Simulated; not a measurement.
# An interface of Mo on SiC

The task, for SiC: build the interface, and read its line-up and energy.

The COD entry's cell or inner coordinates are ideal or old and differ from later refinements, so a difference from it is no clean test against experiment.

Method: DFT PBE, scalar-relativistic, plane waves, PAW.

2 further runs of the same task are left out: 2 set aside as unsound or not needed.

## Step 1: Starting point

Symmetry: F-43m, No. 216, cubic system. Conventional cell: a = 4.380 Å, b = 4.380 Å, c = 4.380 Å, α = 90.00°, β = 90.00°, γ = 90.00°. Si (site symmetry -43m) has 4 C at 1.90 Å as nearest neighbours. C (site symmetry -43m) is surrounded by 4 Si at 1.90 Å.

Coordinates:

```cif
data_structure
_symmetry_space_group_name_H-M 'F-43m'
_symmetry_Int_Tables_number 216
_cell_length_a 4.3797
_cell_length_b 4.3797
_cell_length_c 4.3797
_cell_angle_alpha 90.000
_cell_angle_beta 90.000
_cell_angle_gamma 90.000
_cell_volume 84.01
loop_
_atom_site_label
_atom_site_type_symbol
_atom_site_symmetry_multiplicity
_atom_site_Wyckoff_symbol
_atom_site_fract_x
_atom_site_fract_y
_atom_site_fract_z
_atom_site_occupancy
Si1 Si 4 a 0.00000 0.00000 0.00000 1
C1 C 4 c 0.25000 0.25000 0.25000 1
```

This cell was relaxed beforehand with the same method: volume 10.50 Å³/atom, gap on the mesh 1.37 eV.

## Step 2: Building the stack

4 atoms of Mo (100) lie on 8 atoms of SiC (100), with vacuum above and below. The planes that meet are Si and Mo. The film is shifted by (0.5, 0.5) of the plane's vectors.

The stack as built. Its planes from the bottom up:

| plane | atoms per cell | height over the lowest (Å) |
| --- | --- | --- |
| 1 | C | 0.00 |
| 2 | Si | 1.09 |
| 3 | C | 2.19 |
| 4 | Si | 3.28 |
| 5 | C | 4.38 |
| 6 | Si | 5.47 |
| 7 | C | 6.57 |
| 8 | Si | 7.66 |
| 9 | Mo | 9.25 |
| 10 | Mo | 10.86 |
| 11 | Mo | 12.46 |
| 12 | Mo | 14.07 |

## Step 3: The interface relaxed

Contents of input.yaml:

```yaml
crystal:
  lattice:
    - [3.0969355204, 0.0, 0.0]
    - [0.0, 3.0969355204, 0.0]
    - [0.0, 0.0, 29.0669778592]
  atoms:
    - { symbol: C, position: [0.0, 0.5, 0.2580247605] }
    - { symbol: Si, position: [0.5, 0.5, 0.2956940379] }
    - { symbol: C, position: [0.5, 0.0, 0.3333633154] }
    - { symbol: Si, position: [0.0, 0.0, 0.3710325928] }
    - { symbol: C, position: [0.0, 0.5, 0.4087018703] }
    - { symbol: Si, position: [0.5, 0.5, 0.4463711477] }
    - { symbol: C, position: [0.5, 0.0, 0.4840404252] }
    - { symbol: Si, position: [0.0, 0.0, 0.5217097026] }
    - { symbol: Mo, position: [0.5, 0.5, 0.5764109519] }
    - { symbol: Mo, position: [0.0012753982, 0.9987246018, 0.6315990478] }
    - { symbol: Mo, position: [0.5025507964, 0.4974492036, 0.6867871436] }
    - { symbol: Mo, position: [0.0038261946, 0.9961738054, 0.7419752395] }
basis:
  ecutwfc: 420
kpoints:
  mp_grid: { grid: [11, 11, 1] }
hamiltonian:
  xc: pbe
scf:
  occupations: { method: gaussian, width: 0.1 }
output:
  forces: true
  eigenvalues: true
  populations: true
  write_density: true
  write_potential: true
  elf: true
  volumetric_format: npy
relax:
  adjacent_minimum: "off"
  f_tol: 0.03
  max_steps: 70
efield:
  axis: 3
  dipole_correction: true
  ramp_width: 0.04
```

Run with:

```
dft run input.yaml --threads 4 --pin off --max-ram 10240MiB --backend cpu --events-out ev --progress --plain --runs-dir out
```

What it wrote:

```text
Warning: RAYON_NUM_THREADS=4 ignored (pool sized by the plan → 4); use --threads N
Engine: dft, aarch64-unknown-linux-gnu
Pseudopotentials: kind: paw
Pseudopotential: C, paw, valence charge 4, recommended cutoff 420 eV (normal), C.paw
Pseudopotential: Si, paw, valence charge 4, recommended cutoff 420 eV (normal), Si.paw
Pseudopotential: Mo, paw, valence charge 14, recommended cutoff 420 eV (normal), Mo.paw
Functional definition: PBE
  parameter kappa = 0.804
  parameter beta = 0.06672455060314922
  exchange = pbe_x(kappa = kappa, mu = beta*pi^2/3)
  correlation = pbe_c(beta = beta)
Crystal: 12 atoms, lattice volume = 278.782 Å³
Basis set: ecut = 420 eV, 5473 PW (Γ), exchange–correlation on 48×48×400 points (8 copies of the dense FFT grid, shifted against one another)
Bands: 56, of which v1, the nominal top of the filled ones, is band 44 counted from 1 (43 counted from 0)
Symmetry: 1 space group operations
Space group: P1 (ITA 1), of the structure as read, at distance tolerance 6.5e-5 Å
k-points: 61 of 121 (time reversal used)
Non-local potential: C, projectors of the file, l = 0: 2, l = 1: 2, l = 2: 1
Non-local potential: Si, projectors of the file, l = 0: 2, l = 1: 2, l = 2: 2
Non-local potential: Mo, projectors of the file, l = 0: 3, l = 1: 2, l = 2: 2, l = 3: 1
PAW form: soft (Blöchl's): semilocal exchange-correlation on the pseudo side does not see the compensation charge
PAW one-centre angular grid: C, 110 points (default); XC on 64 Gauss nodes
PAW one-centre angular grid: Si, 110 points (default); XC on 64 Gauss nodes
PAW one-centre angular grid: Mo, 590 points (default); XC on 64 Gauss nodes
Initial density: superposition of atomic densities (neutral atoms: chi_scale 0, normalization atom), corrected by the library's trained network
Initial wavefunctions: pseudopotential atomic-orbital guess
Functional: x = pbe(κ = 0.804, μ = 0.2195149727645171), c = pbe(β = 0.06672455060314922)
SCF iter   1: F=—  HF=-23365.756115 eV  |F-HF|=—  |Δ(HF+E_count)|=         —  Δρ=2.22e-2  dr2=5.71e1  ethr=1.77e-3  p=0.117 e·Å  D=7.60e-2 V/Å  ΔV_dip=-2.21 eV  dr2_dipole=5.36e1  V_vac-E_F(+/−)=4.32/6.53 eV  ⟨swp⟩=9.6  Hψ=18496  notcnv=0
efield: sawtooth ramp at fractional position 0.9800 (placed from the atoms, in the widest stretch of the axis that holds none; the zero of the levels goes with the place), width 0.0400; the density the first Hamiltonian is built on has a dipole p = 0.117 e·Å; the dipole correction subtracts the counter field D = 7.60e-2 V/Å, which shifts the + side's vacuum level by -2.21 eV against the − side's; the planar-averaged density in the ramp window peaks in size at 8.8e-5 e/Å³
preconditioner: auto → LDOS  [metal: Δε(μ)=0.018 eV  Ē_g=6.887 eV  σ=0.100 eV  W_gap=0.10  n_scr=56 (ndim 8)  ℏωp=16.6 eV  f_vac=0.408  D(μ)=4.51/eV (n_scr^D=14)  β→1.0]
SCF iter   2: F=—  HF=-23377.422176 eV  |F-HF|=—  |Δ(HF+E_count)|=    1.17e1  Δρ=8.13e-2  dr2=8.86e2  ethr=1.77e-3  p=0.484 e·Å  D=3.14e-1 V/Å  ΔV_dip=-9.12 eV  dr2_dipole=7.81e2  V_vac-E_F(+/−)=2.86/11.98 eV  ⟨swp⟩=3.2  Hψ=6012  notcnv=0  defer=263  recentre
SCF iter   3: F=—  HF=-23365.245563 eV  |F-HF|=—  |Δ(HF+E_count)|=    1.22e1  Δρ=9.86e-3  dr2=1.43e1  ethr=1.77e-3  p=0.162 e·Å  D=1.05e-1 V/Å  ΔV_dip=-3.06 eV  dr2_dipole=1.28e1  V_vac-E_F(+/−)=4.17/7.23 eV  ⟨swp⟩=2.2  Hψ=5790  notcnv=0  defer=96
SCF iter   4: F=—  HF=-23365.158756 eV  |F-HF|=—  |Δ(HF+E_count)|=   8.68e-2  Δρ=1.37e-2  dr2=6.56e0  ethr=1.77e-3  p=0.203 e·Å  D=1.31e-1 V/Å  ΔV_dip=-3.82 eV  dr2_dipole=6.44e0  V_vac-E_F(+/−)=3.92/7.74 eV  ⟨swp⟩=1.1  Hψ=3970  notcnv=0  defer=87
SCF iter   5: F=—  HF=-23365.111664 eV  |F-HF|=—  |Δ(HF+E_count)|=   4.71e-2  Δρ=4.03e-3  dr2=2.18e-1  ethr=1.77e-3  p=0.184 e·Å  D=1.20e-1 V/Å  ΔV_dip=-3.48 eV  dr2_dipole=4.04e-2  V_vac-E_F(+/−)=4.01/7.48 eV  ⟨swp⟩=1.0  Hψ=3314  notcnv=0  defer=85
SCF iter   6: F=—  HF=-23365.100341 eV  |F-HF|=—  |Δ(HF+E_count)|=   1.13e-2  Δρ=3.21e-3  dr2=5.32e-1  ethr=2.48e-4  p=0.179 e·Å  D=1.16e-1 V/Å  ΔV_dip=-3.38 eV  dr2_dipole=4.00e-1  V_vac-E_F(+/−)=4.00/7.38 eV  ⟨swp⟩=2.0  Hψ=4238  notcnv=0  defer=170  recentre
SCF iter   7: F=—  HF=-23365.095156 eV  |F-HF|=—  |Δ(HF+E_count)|=   5.19e-3  Δρ=3.34e-3  dr2=8.65e-1  ethr=2.48e-4  p=0.175 e·Å  D=1.14e-1 V/Å  ΔV_dip=-3.31 eV  dr2_dipole=8.05e-1  V_vac-E_F(+/−)=3.99/7.30 eV  ⟨swp⟩=1.9  Hψ=3605  notcnv=0  defer=170
SCF iter   8: F=—  HF=-23365.087596 eV  |F-HF|=—  |Δ(HF+E_count)|=   7.56e-3  Δρ=3.79e-4  dr2=1.48e-3  ethr=2.48e-4  p=0.181 e·Å  D=1.17e-1 V/Å  ΔV_dip=-3.41 eV  dr2_dipole=7.03e-4  V_vac-E_F(+/−)=3.94/7.36 eV  ⟨swp⟩=1.3  Hψ=3616  notcnv=0  defer=170
SCF iter   9: F=—  HF=-23365.087823 eV  |F-HF|=—  |Δ(HF+E_count)|=   2.27e-4  Δρ=2.40e-4  dr2=4.30e-4  ethr=1.69e-6  p=0.181 e·Å  D=1.18e-1 V/Å  ΔV_dip=-3.42 eV  dr2_dipole=6.27e-5  V_vac-E_F(+/−)=3.94/7.36 eV  ⟨swp⟩=3.0  Hψ=6020  notcnv=0  defer=176
SCF iter  10: F=—  HF=-23365.087776 eV  |F-HF|=—  |Δ(HF+E_count)|=   4.69e-5  Δρ=1.25e-4  dr2=8.37e-5  ethr=4.89e-7  p=0.182 e·Å  D=1.18e-1 V/Å  ΔV_dip=-3.43 eV  dr2_dipole=1.66e-5  V_vac-E_F(+/−)=3.94/7.37 eV  ⟨swp⟩=2.3  Hψ=4841  notcnv=0  defer=174
SCF iter  11: F=-23365.087759 eV  HF=-23365.087768 eV  |F-HF|=9.62e-6  |Δ(HF+E_count)|=   8.13e-6  Δρ=5.03e-5  dr2=1.29e-5  ethr=2.56e-8  p=0.182 e·Å  D=1.18e-1 V/Å  ΔV_dip=-3.43 eV  dr2_dipole=1.85e-7  V_vac-E_F(+/−)=3.93/7.37 eV  ⟨swp⟩=25.0  Hψ=38447  notcnv=0
SCF 1 converged in 11 iterations: F = -23365.087759 eV  dr2 = 1.29e-5
  Residual-converged pass: ⟨swp⟩=1.0  Hψ=3661  notcnv=0  max |occ|·‖R‖ = 7.1e-9 eV (tolerance 1.0e-8 eV)  dr2=1.29e-5  dr2_onsite=1.53e-7  max |Δocc| = 3.4e-10
relax step   1: F+E_penalty+E_count = -23365.08775854 eV  Δ(F+E_penalty+E_count) = +0.000e0 eV  max|allowed force component| = 2.188e0 eV/Å  Δτ_max = 0.0000 Å  (11 SCF iters, dr2 threshold 2.25e-5 eV, accepted)
[... 14 lines left out ...]
relax step   2: F+E_penalty+E_count = -23365.46679456 eV  Δ(F+E_penalty+E_count) = -3.790e-1 eV  max|allowed force component| = 1.362e0 eV/Å  Δτ_max = 0.1967 Å  (7 SCF iters, dr2 threshold 1.00e-4 eV, accepted)
[... 12 lines left out ...]
relax step   3: F+E_penalty+E_count = -23365.58987733 eV  Δ(F+E_penalty+E_count) = -1.231e-1 eV  max|allowed force component| = 5.970e-1 eV/Å  Δτ_max = 0.1274 Å  (9 SCF iters, dr2 threshold 1.00e-4 eV, accepted)
[... 9 lines left out ...]
relax step   4: F+E_penalty+E_count = -23365.60749629 eV  Δ(F+E_penalty+E_count) = -1.762e-2 eV  max|allowed force component| = 9.300e-2 eV/Å  Δτ_max = 0.0295 Å  (6 SCF iters, dr2 threshold 6.84e-5 eV, accepted)
[... 13 lines left out ...]
relax step   5: F+E_penalty+E_count = -23365.60796881 eV  Δ(F+E_penalty+E_count) = -4.725e-4 eV  max|allowed force component| = 4.535e-2 eV/Å  Δτ_max = 0.0173 Å  (10 SCF iters, accepted)
[... 11 lines left out ...]
relax step   6: F+E_penalty+E_count = -23365.60824572 eV  Δ(F+E_penalty+E_count) = -2.769e-4 eV  max|allowed force component| = 9.079e-3 eV/Å  Δτ_max = 0.0073 Å  (8 SCF iters, accepted)
WARN: The output density's exchange-correlation potential varies sharply where the density is thin. Do not read a vacuum level from v_tot or v_xc, or from such a field of the output density. On a cell that repeats whose density bears no net charge and no dipole along the vacuum's axis use v_es (v_loc + v_h of the components); under efield.dipole_correction with no amplitude use v_es + v_field, which holds any external_charges[].barrier, or the levels of the report's work_function block, which leave it out; under a non-zero efield.amplitude the vacuum is tilted and has no level; on a cell that repeats and bears such a dipole with no correction it is tilted too, and efield.dipole_correction with no amplitude gives each side of its ramp a level where efield: is served; in a cell that repeats whose density bears a net charge (total_charge, or a fill off its count) it is curved and has none; of a slab under crystal.periodic whose density bears no net charge use v_es, which has a level on each side, short of where the two are joined; of another it falls or rises all the way out and has none; of a slab beside external_charges read slab_vacuum_level instead, which it has where they leave it neutral. The grid or the basis barely resolves most such structure, and the values can differ between equally converged runs; as a rule a tighter scf.convergence.dr2_threshold does not remove it. Where the density itself ripples (under the LDA too) a higher basis.ecutwfc lessens it. The files hold the spikes' plane waves up to the density's cutoff. Files: v_tot_of_output_density and the like, and their columns of v_z.tsv (output.write_potential); v_xc_of_output_density and the like, and their columns of v_comp_z.tsv (output.write_potential_components). Measured: with its Gaussian average of σ = 0.25 Å subtracted twice, the exchange-correlation potential is over 0.1 eV at 25 of the grid points where the equally averaged density (valence and model cores) is under 1e-3 e/Å³, and 0.299 eV at the most among them, at an averaged density of 2.1e-7 e/Å³. The input density's (outcome.potential() and, of a run that writes arrays, v_tot and v_xc) is over 0.1 eV, so measured, at 70 points of its own thin density, 0.141 eV at the most. See output.write_potential in the manual, Limitations
SCF converged after 8 iterations
Free energy (F): -23365.608246 eV
Harris-Foulkes:  -23365.608246 eV  (|F-HF|=1.47e-8)
Internal energy: -23365.580062 eV  (E = F + TS)
E sigma→0 (E₀):  -23365.594154 eV
Entropy (-TS):   -0.028184 eV (-2.349 meV/atom)
Fermi energy:    5.135003 eV
Dipole field:    D = 0.113244 V/Å  (p = 0.174469 e·Å, saw-weighted, corrected)
Work function:   Φ+ = 3.7993 eV   Φ− = 7.0910 eV
Levels:          The Fermi level and band energies are counted from a zero that moves with the ramp; work functions are not
--- Per-component energies (eV) ---
  E_band       = -1136.306809
  E_kinetic    = 2299.002878
  E_local      = -99829.271084  (includes V_loc(G=0)·N_el)
  E_nonlocal   = 783.963179
  E_hartree    = 48793.797569
  E_xc         = -1151.192759
  E_vxc        = -1347.019257  (∫ρ·V_xc dr)
  E_paw        = -15253.735705  (= ΣΔE_a)
  E_vpaw       = -613.315916  (= ΣTr[D̂ρ^β])
  E_aug_tail   = 0.000226  (compensation charges beyond the density's cutoff)
  E_efield     = 0.009879  (sawtooth field / dipole correction)
  E_vefield    = -17.222130  (∫n·V_field dr)
  E_ewald      = 40991.845756
  E_smearing   = -0.028184  (= −TS)
  E_closure    = 0.000000  (closes the sum)
  Σ components = -23365.608246   (vs F -23365.608246, Δ=0.00e0)
--- Forces (eV/Å), atoms counted from 1 ---
  atom   1  C      0.00006928    -0.00000824    -0.00135135
  atom   2  Si    -0.00007314     0.00025459     0.00145145
  atom   3  C      0.00005994    -0.00013040    -0.00895024
  atom   4  Si    -0.00008070    -0.00006171     0.00652610
  atom   5  C      0.00007847    -0.00004512     0.00138215
  atom   6  Si    -0.00004409    -0.00013675    -0.00250821
  atom   7  C      0.00015651    -0.00013745     0.00450058
  atom   8  Si    -0.00011240     0.00015463    -0.00042536
  atom   9  Mo     0.00004657    -0.00013183     0.00112003
  atom  10  Mo     0.00024546    -0.00013062    -0.00909416
  atom  11  Mo     0.00034618    -0.00059877     0.00526441
  atom  12  Mo    -0.00069237     0.00097314     0.00190825
  max |Σ_I F_I| component: 1.76e-4 eV/Å
--- Band table (eV; the first three rows and the last of 61) ---
  k-point 0: bands = ["-55.9725", "-55.7548", "-55.4722", "-55.3200", "-30.2923", "-30.1488", "-30.1253", "-30.0096", "-29.8456", "-29.8114", "-29.6139", "-29.3781", "-29.2970", "-29.2889", "-29.0637", "-29.0567", "-10.6485", "-9.5792", "-8.0671", "-5.7713", "-3.8548", "-1.3606", "-0.6130", "-0.0229", "0.2539", "0.8125", "1.2433", "1.3253", "1.4232", "1.4928", "2.0752", "2.3508", "2.6466", "2.9895", "3.5438", "3.7721", "3.9206", "3.9479", "4.1872", "4.2612", "4.5975", "4.6428", "4.6450", "5.0447", "5.2916", "5.4947", "5.6605", "5.7674", "6.0367", "6.6016", "6.6304", "7.3213", "7.5826", "7.6397", "7.7476", "8.0653"]
[... 3 lines left out ...]
--- Relaxed structure (6 steps of the walk, 6 accepted, 0 SCFs on fresh bases) ---
  F+E_penalty+E_count = -23365.60824572 eV   max|allowed force component| = 9.079e-3 eV/Å
  atoms:
    - { symbol: C, position: [0.0006223591119698528, 0.4994466508845357, 0.26469440049586196] }
    - { symbol: Si, position: [0.5006230698250408, 0.4994247581806251, 0.29612663427050406] }
    - { symbol: C, position: [0.5006225667472214, -0.0005676356555489009, 0.33515504134351065] }
    - { symbol: Si, position: [0.000623681343359703, -0.0005642192605674181, 0.37126320386186534] }
    - { symbol: C, position: [0.0006220847535766747, 0.49943740948847826, 0.41002761845983315] }
    - { symbol: Si, position: [0.5006232603103813, 0.4994320091969694, 0.4467185459737544] }
    - { symbol: C, position: [0.5006228470562019, -0.0005669508570739669, 0.48526814000690593] }
    - { symbol: Si, position: [0.0006282267653604845, -0.0006699790717632041, 0.5249373943450689] }
    - { symbol: Mo, position: [0.5006344084662254, 0.49929514077880566, 0.5756070666316689] }
    - { symbol: Mo, position: [0.000631851300413418, 0.9992864561135381, 0.6280516636839772] }
    - { symbol: Mo, position: [0.5006631949704975, 0.49925313786899733, 0.68490650449292] }
    - { symbol: Mo, position: [0.0007348385497518396, 0.9991408331330043, 0.7329540216341305] }
--- Löwdin populations: 12 sites ---
  site symbol       q [e]
     0      C      4.5125
     1     Si      2.9342
     2      C      4.9423
     3     Si      2.9439
     4      C      4.9558
     5     Si      2.9515
     6      C      4.8999
     7     Si      3.5577
     8     Mo     13.9907
     9     Mo     13.8035
    10     Mo     13.8664
    11     Mo     14.0084
  spilling = 0.007196 (of n_electrons = 88.000000)
```

It took 3.7 min on 4 threads of Arm Neoverse V1, shared host; peak memory 1.1 GiB.

The steps of the relaxation:

| step | energy from step 1 (eV/cell) | largest force component (eV/Å) |
| --- | --- | --- |
| 1 | 0.0000 | 2.1885 |
| 2 | -0.3790 | 1.3624 |
| 3 | -0.5021 | 0.5970 |
| 4 | -0.5197 | 0.0930 |
| 5 | -0.5202 | 0.0453 |
| 6 | -0.5205 | 0.0091 |

Step 1 is the start.

The cell repeats along c, and a dipole correction in the vacuum removes the field between the copies.

From the log: work function 3.80 eV (top face), 7.09 eV (bottom face); dipole along +c 0.174 e·Å per cell.

Plane-averaged electrostatic potential energy of an electron across the slab, counted from the Fermi level:

(z (Å), V (eV)): (1.74, 7.09), (2.33, 7.09), (2.91, 7.09), (3.20, 7.09), (3.78, 7.09), (4.36, 7.09), (4.94, 7.09), (5.23, 7.08), (5.81, 7.01), (6.39, 6.64), (6.98, 4.39), (7.56, -4.91), (7.85, -7.55), (8.43, -9.77), (9.01, -7.21), (9.59, -7.01), (9.88, -7.49), (10.46, -8.83), (11.05, -9.36), (11.63, -6.70), (12.21, -7.33), (12.50, -7.84), (13.08, -10.75), (13.66, -6.63), (14.24, -7.56), (14.53, -6.23), (15.11, -11.03), (15.70, -9.51), (16.28, -12.43), (16.57, -16.32), (17.15, -13.32), (17.73, -11.69), (18.31, -16.83), (18.89, -9.36), (19.18, -8.44), (19.77, -16.42), (20.35, -13.91), (20.93, -14.52), (21.22, -16.72), (21.80, -9.64), (22.38, 0.38), (22.96, 2.85), (23.54, 3.53), (23.83, 3.65), (24.42, 3.76), (25.00, 3.79), (25.58, 3.80), (25.87, 3.80), (26.45, 3.80), (27.03, 3.80)

Per atom:

| atom | Löwdin electrons |
| --- | --- |
| C1 | 4.51 |
| Si2 | 2.93 |
| C3 | 4.94 |
| Si4 | 2.94 |
| C5 | 4.96 |
| Si6 | 2.95 |
| C7 | 4.90 |
| Si8 | 3.56 |
| Mo9 | 13.99 |
| Mo10 | 13.80 |
| Mo11 | 13.87 |
| Mo12 | 14.01 |

The Löwdin counts miss 0.63 of the 88 electrons, which the atomic orbitals do not span, so they are no charges.

Density in a lattice plane of the grid's cell (edges 3.10 and 29.07 Å, at 0.499 of the third edge), which holds C and Si and Mo.

Ten even steps from ' ' (0.00 e/Å³) to '@' (5.47 e/Å³):
```
            
            
            
            
            
    ++@@++  
            
    ::==::  
    ..--..  
            
            
--..      ..
            
            
::..      ..
            
            
            
            
            
```
Columns run along the first of these edges and rows up along the second, over one cell in 6 and 20 even steps from the bottom left corner. Atoms in the plane (fractional): C at (0.00, 0.26), Si at (0.50, 0.30), C at (0.00, 0.41), Si at (0.50, 0.45), Mo at (0.50, 0.58), Mo at (0.50, 0.68).

ELF in the same plane.

Ten even steps from ' ' (0.00) to '@' (0.86):
```
            
            
            
......::....
--==========
==::######::
++==::..::==
++--==**==--
++::==**==::
....  ..  ..
**##--==--##
--##**..**##
      ..    
##%%--==--%%
##@@%%::%%@@
--::      ::
            
            
            
            
```
Columns run along the first of these edges and rows up along the second, over one cell in 6 and 20 even steps from the bottom left corner. Atoms in the plane (fractional): C at (0.00, 0.26), Si at (0.50, 0.30), C at (0.00, 0.41), Si at (0.50, 0.45), Mo at (0.50, 0.58), Mo at (0.50, 0.68).

Both are smooth fields of the valence electrons: close to the nuclei they are not physical.

Outside the cores ELF peaks at 0.95 on the C–Si line, 0.8 Å from C; 0.93 on the Si–C line, 1.0 Å from Si; 0.86 beside C, off the lines to its neighbours, 0.9 Å from C.

[end of part 1 of 2]
